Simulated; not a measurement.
**Zn3CdSe4: bonding charge in real space**

Aim: see in Zn3CdSe4 how the density differs from that of free atoms, which states sit where, where an added electron goes and how charge passes between sublattices. The geometry is as listed and is not relaxed.

Computed with an electronic-structure code (DFT r2SCAN, scalar-relativistic, plane waves, PAW, unless a step's input says otherwise).

**1. The system as given**

Symmetry: P-43m, No. 215, cubic system. Conventional cell: a = 5.781 Å, b = 5.781 Å, c = 5.781 Å, α = 90.00°, β = 90.00°, γ = 90.00°. Zn (site symmetry -42m) is surrounded by 4 Se at 2.47 Å. Cd (site symmetry -43m) has 4 Se at 2.62 Å as nearest neighbours. Around Se (site symmetry 3m) lie 3 Zn at 2.47 Å and 1 Cd at 2.62 Å.

Coordinates:

```cif
data_structure
_symmetry_space_group_name_H-M 'P 1'
_symmetry_Int_Tables_number 1
_cell_length_a 5.7811
_cell_length_b 5.7811
_cell_length_c 5.7811
_cell_angle_alpha 90.000
_cell_angle_beta 90.000
_cell_angle_gamma 90.000
_cell_volume 193.21
loop_
_atom_site_label
_atom_site_type_symbol
_atom_site_fract_x
_atom_site_fract_y
_atom_site_fract_z
_atom_site_occupancy
Zn1 Zn 0.00000 0.50000 0.50000 1
Zn2 Zn 0.50000 0.50000 0.00000 1
Zn3 Zn 0.50000 0.00000 0.50000 1
Cd1 Cd 0.00000 0.00000 0.00000 1
Se1 Se 0.73850 0.73850 0.26150 1
Se2 Se 0.73850 0.26150 0.73850 1
Se3 Se 0.26150 0.73850 0.73850 1
Se4 Se 0.26150 0.26150 0.26150 1
```

The structure comes from the Materials Project (structure only).

**2. Ground state at the listed geometry**

input.yaml

```yaml
crystal:
  lattice:
    - [5.78112559, 0.0, 0.0]
    - [0.0, 5.78112559, 0.0]
    - [0.0, 0.0, 5.78112559]
  atoms:
    - { symbol: Zn, position: [0.0, 0.5, 0.5] }
    - { symbol: Zn, position: [0.5, 0.5, 0.0] }
    - { symbol: Zn, position: [0.5, 0.0, 0.5] }
    - { symbol: Cd, position: [0.0, 0.0, 0.0] }
    - { symbol: Se, position: [0.73849772, 0.73849772, 0.26150228] }
    - { symbol: Se, position: [0.73849772, 0.26150228, 0.73849772] }
    - { symbol: Se, position: [0.26150228, 0.73849772, 0.73849772] }
    - { symbol: Se, position: [0.26150228, 0.26150228, 0.26150228] }
basis:
  ecutwfc: 500
  fft_grid_basis: typed
kpoints:
  mp_grid: { grid: [6, 6, 6] }
hamiltonian:
  xc: r2scan
  pseudopotentials: { kind: paw }
scf:
  occupations: { method: gaussian, width: 0.05 }
output:
  forces: true
  stress: true
  eigenvalues: true
  bader: true
  write_density: true
  volumetric_format: npy
  elf: true
```

The run is started by

```console
$ dft run input.yaml --threads 2 --pin off --max-ram 4096MiB --backend cpu --events-out ev --progress --plain --runs-dir out
```

Output, cut to the lines that bear on the results:

```text
Warning: RAYON_NUM_THREADS=2 ignored (pool sized by the plan → 2); use --threads N
[...]
Pseudopotentials: kind: paw
Pseudopotential: Zn, paw, valence charge 12, recommended cutoff 500 eV (meta_gga), Zn.paw
Pseudopotential: Cd, paw, valence charge 20, recommended cutoff 500 eV (meta_gga), Cd.paw
Pseudopotential: Se, paw, valence charge 16, recommended cutoff 500 eV (meta_gga), Se.paw
Functional definition: r2SCAN
[...]
Crystal: 8 atoms, lattice volume = 193.213 Å³
Basis set: ecut = 500 eV, 4945 PW (Γ), exchange–correlation on 180×180×180 points (64 copies of the dense FFT grid, shifted against one another)
Bands: 72, of which v1, the nominal top of the filled ones, is band 60 counted from 1 (59 counted from 0)
Symmetry: 24 space group operations
Space group: P-43m (ITA 215), of the structure as read, at distance tolerance 5.8e-5 Å
k-points: 20 of 216 (time reversal used)
[...]
SCF iter   1: F=—  HF=-40164.223697 eV  |F-HF|=—  |Δ(HF+E_count)|=         —  Δρ=1.23e-2  dr2=1.39e-1  dr2_τ=3.15e-2  ethr=1.77e-3  ⟨swp⟩=6.4  Hψ=5145  notcnv=0  defer=13
[...]
SCF iter   9: F=-40164.220753 eV  HF=-40164.220753 eV  |F-HF|=4.90e-9  |Δ(HF+E_count)|=   3.59e-8  Δρ=2.32e-6  dr2=9.10e-9  dr2_τ=2.23e-10  ethr=8.33e-11  ⟨swp⟩=9.5  Hψ=6844  notcnv=0
[...]
SCF converged after 9 iterations
Free energy (F): -40164.220753 eV
[...]
E sigma→0 (E₀):  -40164.220753 eV
Fermi energy:    7.429830 eV
[...]
--- Forces (eV/Å), atoms counted from 1 ---
  atom   1  Zn    -0.00000000    -0.00000000     0.00000000
  atom   2  Zn    -0.00000000     0.00000000     0.00000000
  atom   3  Zn    -0.00000000    -0.00000000    -0.00000000
  atom   4  Cd    -0.00000000    -0.00000000    -0.00000000
  atom   5  Se     0.00165655     0.00165655    -0.00165655
  atom   6  Se     0.00165655    -0.00165655     0.00165655
  atom   7  Se    -0.00165655     0.00165655     0.00165655
  atom   8  Se    -0.00165655    -0.00165655    -0.00165655
[...]
--- Stress (GPa, compression-positive) ---
        0.039643       0.000000       0.000000
       -0.000000       0.039643       0.000000
        0.000000      -0.000000       0.039643
  P = ⅓ Tr σ = 0.0396 GPa (0.396 kbar)
--- Band table (eV; the first three rows and the last of 20) ---
[...]
--- Bader charges: 8 sites ---
  site symbol  charge [e]  shift [e]
     0     Zn      0.8393     0.0005
     1     Zn      0.8393     0.0005
     2     Zn      0.8393     0.0005
     3     Cd      0.7959     0.0033
     4     Se     -0.8285     0.0004
     5     Se     -0.8285     0.0004
     6     Se     -0.8285     0.0004
     7     Se     -0.8285     0.0004
  estimated error of the sums over rays = 4.5e-4 e
```

Run time: 2.2 min. Hardware: 2 threads of Arm Neoverse N1, shared host; peak memory 0.9 GiB.

**3. The fields of the base run**

Density in a lattice plane of the grid's cell (edges 5.78 and 5.78 Å, at 0.000 of the third edge), which holds Zn and Cd.

Ten even steps from ' ' (0.01 e/Å³) to '@' (45.44 e/Å³):
```
==--..                                      ..--
....                                          ..
                                                
                                                
                                                
                                                
                                                
                                                
                      ::==::                    
                    ..++@@++..                  
                      ::==::                    
                                                
                                                
                                                
                                                
                                                
                                                
....                                          ..
==--..                                      ..--
++==::                                      ::==
```
Columns run along the first of these edges and rows up along the second, over one cell in 24 and 20 even steps from the bottom left corner. Atoms in the plane (fractional): Zn at (0.50, 0.50), Cd at (0.00, 0.00).

ELF in the same plane.

Ten even steps from ' ' (0.00) to '@' (0.93):
```
%%##++==::......                  ......::==++##
++++==::..........              ..........::==++
----::....::----::..          ..::----::....::--
........::--====--::..      ..::--====--::......
......::--==++++==--::......::--==++++==--::....
    ..::--==++====::..........::====++==--::..  
      ..::--==--::..............::--==--::..    
        ..::::::......      ......::::::..      
          ..........          ..........        
            ........          ........          
          ..........          ..........        
        ..::::::......      ......::::::..      
      ..::--==--::..............::--==--::..    
    ..::--==++====::..........::====++==--::..  
......::--==++++==--::......::--==++++==--::....
........::--====--::..      ..::--====--::......
----::....::----::..          ..::----::....::--
++++==::..........              ..........::==++
%%##++==::......                  ......::==++##
@@%%**==::....                      ....::==**%%
```
Columns run along the first of these edges and rows up along the second, over one cell in 24 and 20 even steps from the bottom left corner. Atoms in the plane (fractional): Zn at (0.50, 0.50), Cd at (0.00, 0.00).

Both are smooth fields of the valence electrons: close to the nuclei they are not physical.

Maxima of ELF outside the ion cores: 0.83 on the Se–Zn line, 0.9 Å from Se; 0.82 in the shell around Se, 0.9 Å from Se.

The reference for the deformation density is the superposition of neutral spherical atoms (taken from a run stopped after its first cycle, not shown).

Deformation density: the crystal less neutral atoms. These are valence pseudo-densities (PAW): inside the atomic spheres they are not the true ones.

Deformation density in a lattice plane of the grid's cell (edges 5.78 and 5.78 Å, at 0.000 of the third edge), which holds Zn and Cd.

Ten even steps from ' ' (-204.71 × 10⁻³ e/Å³) to '@' (372.80 × 10⁻³ e/Å³):
```
::----::::------------------------------::::----
------::::------------------------------::::----
::::::--------------------------------------::::
::::------------------------------------------::
------------------------------------------------
------------------------------------------------
--------------------::::::::::------------------
------------------::::::::::::::----------------
----------------::::::==**==::::::--------------
----------------::::--**@@**--::::--------------
----------------::::::==**==::::::--------------
------------------::::::::::::::----------------
--------------------::::::::::------------------
------------------------------------------------
------------------------------------------------
::::------------------------------------------::
::::::--------------------------------------::::
------::::------------------------------::::----
::----::::------------------------------::::----
  ::----::::--------------------------::::----::
```
Columns run along the first of these edges and rows up along the second, over one cell in 24 and 20 even steps from the bottom left corner. Atoms in the plane (fractional): Zn at (0.50, 0.50), Cd at (0.00, 0.00).

*What does the deformation density say about the bonding?*

Se–Zn (2.47 Å): Δρ is +0.09 e/Å³ at the midpoint, with a peak of 0.12 e/Å³ 1.0 Å from Se: a build-up of bond charge, the mark of a shared pair.
Cd–Se (2.62 Å): Δρ is +0.06 e/Å³ at the midpoint.
The rearranged charge, half the integral of |Δρ|, is about 0.22 e an atom.
Bader charges: Zn +0.84, Cd +0.80 and Se −0.83 e.

**4. Energy-resolved densities and projections**

The windows are set from the levels of the base run, in eV from its Fermi level.

input.yaml, as its differences from that of step 2:

```diff
@@ -24,9 +24,28 @@
   occupations: { method: gaussian, width: 0.05 }
+  n_extra_bands: 8
 output:
   forces: true
-  stress: true
+  stress: false
   eigenvalues: true
-  bader: true
-  write_density: true
+  bader: false
+  write_density: false
   volumetric_format: npy
-  elf: true
+  band_densities:
+    - { e_range: [-1.39, -0.78] }
+    - { e_range: [0.78, 1.39] }
+    - { e_range: [-5.91, -4.19] }
+    - { e_range: [-4.19, -2.49] }
+    - { e_range: [-5.92, -0.76] }
+    - { e_range: [-7.4, -6.82] }
+    - { e_range: [-8.84, -8.62] }
+  dos:
+    e_range: [-30, 8]
+    de: 0.02
+    method: { smearing: { sigma: 0.03, scheme: gaussian } }
+    projected: { site_lists: { Cd: [Cd], Se: [Se], Zn: [Zn] } }
+checkpoint:
+  read: start.run
+  write: ck
+  compress: false
+  write_wavefunctions: false
+  write_every: 100000
```

The run is started by

```console
$ dft run input.yaml --threads 2 --pin off --max-ram 4096MiB --backend cpu --events-out ev --progress --plain --runs-dir out
```

Output, cut to the lines that bear on the results:

```text
Warning: RAYON_NUM_THREADS=2 ignored (pool sized by the plan → 2); use --threads N
scf.n_extra_bands = 8 over 60 filled bands (N_el = 120.0): the run solves 68 bands
[...]
[... 5 set-up lines as earlier in the session ...]
[...]
Crystal: 8 atoms, lattice volume = 193.213 Å³
Basis set: ecut = 500 eV, 4945 PW (Γ), exchange–correlation on 180×180×180 points (64 copies of the dense FFT grid, shifted against one another)
Bands: 68, of which v1, the nominal top of the filled ones, is band 60 counted from 1 (59 counted from 0)
[... 1 set-up line as earlier in the session ...]
[...]
  atom   4  Cd    -0.00000000     0.00000000    -0.00000000
  atom   5  Se     0.00165862     0.00165862    -0.00165862
  atom   6  Se     0.00165862    -0.00165862     0.00165862
  atom   7  Se    -0.00165862     0.00165862     0.00165862
  atom   8  Se    -0.00165862    -0.00165862    -0.00165862
[...]
--- Band table (eV; the first three rows and the last of 20) ---
[...]
--- Band densities, each state counted as filled ---
  window                                       electrons  max residual (eV)  cut levels
  e_range: [-1.39, -0.78]                       1.657407             1.7e-6           0
  e_range: [0.78, 1.39]                         0.009259             6.4e-7           0
  e_range: [-5.91, -4.19]                       6.527778             2.4e-6           0
  e_range: [-4.19, -2.49]                       8.722222             1.9e-6           0
  e_range: [-5.92, -0.76]                      24.000000             2.4e-6           0
  e_range: [-7.4, -6.82]                       30.000000             2.0e-6           0
  e_range: [-8.84, -8.62]                      10.000000             7.6e-7           0
```

Run time: 44 s. Hardware: 2 threads of Arm Neoverse N1, shared host; peak memory 0.87 GiB.

| window (eV from the valence-band maximum) | what it holds | electrons a cell | main Löwdin character |
| --- | --- | --- | --- |
| −8.05 to −7.83 eV | a separate group of bands | 10.00 | Cd 4d (95 %) |
| −6.6 to −6.0 eV | a separate group of bands | 30.00 | Zn 3d (95 %) |
| −5.1 to 0.0 eV | the whole upper valence band | 24.00 | Se 4p (85 %) |
| −5.1 to −3.4 eV | the lower third of the upper valence band | 6.53 | Se 4p (65 %) and Zn 4s (20 %) |
| −3.4 to −1.7 eV | the middle third of the upper valence band | 8.72 | Se 4p (90 %) |
| −0.6 to 0.0 eV | the top of the valence band | 1.66 | Se 4p (95 %) |
| +1.6 to +2.2 eV | the bottom of the conduction band | 0.01 | Zn 4s (55 %), Se 4s (30 %) and Cd 5s (15 %) |

Density of the top of the valence band, scaled to one electron a cell, in a lattice plane of the grid's cell (edges 5.78 and 5.78 Å, at 0.000 of the third edge), which holds Zn and Cd.

Ten even steps from '0' (0.06 × 10⁻³ per Å³) to '9' (117.43 × 10⁻³ per Å³):
```
210000000000000000000001
000000000000000000000000
000000000000000000000000
000000000000000000000000
000000000000000000000000
000000000000000000000000
000000000000000000000000
000000000000000000000000
000000000002420000000000
000000000015951000000000
000000000002420000000000
000000000000000000000000
000000000000000000000000
000000000000000000000000
000000000000000000000000
000000000000000000000000
000000000000000000000000
000000000000000000000000
210000000000000000000001
320000000000000000000002
```
Columns run along the first of these edges and rows up along the second, over one cell in 24 and 20 even steps from the bottom left corner. Atoms in the plane (fractional): Zn at (0.50, 0.50), Cd at (0.00, 0.00).

Löwdin projections on the PAW files' atomic orbitals give Se 4p (95 %). In space (atomic cells sized by Bader volumes) the density divides as Se about 80 %, Zn about 10 % and Cd little. 

[end of part 1 of 2]
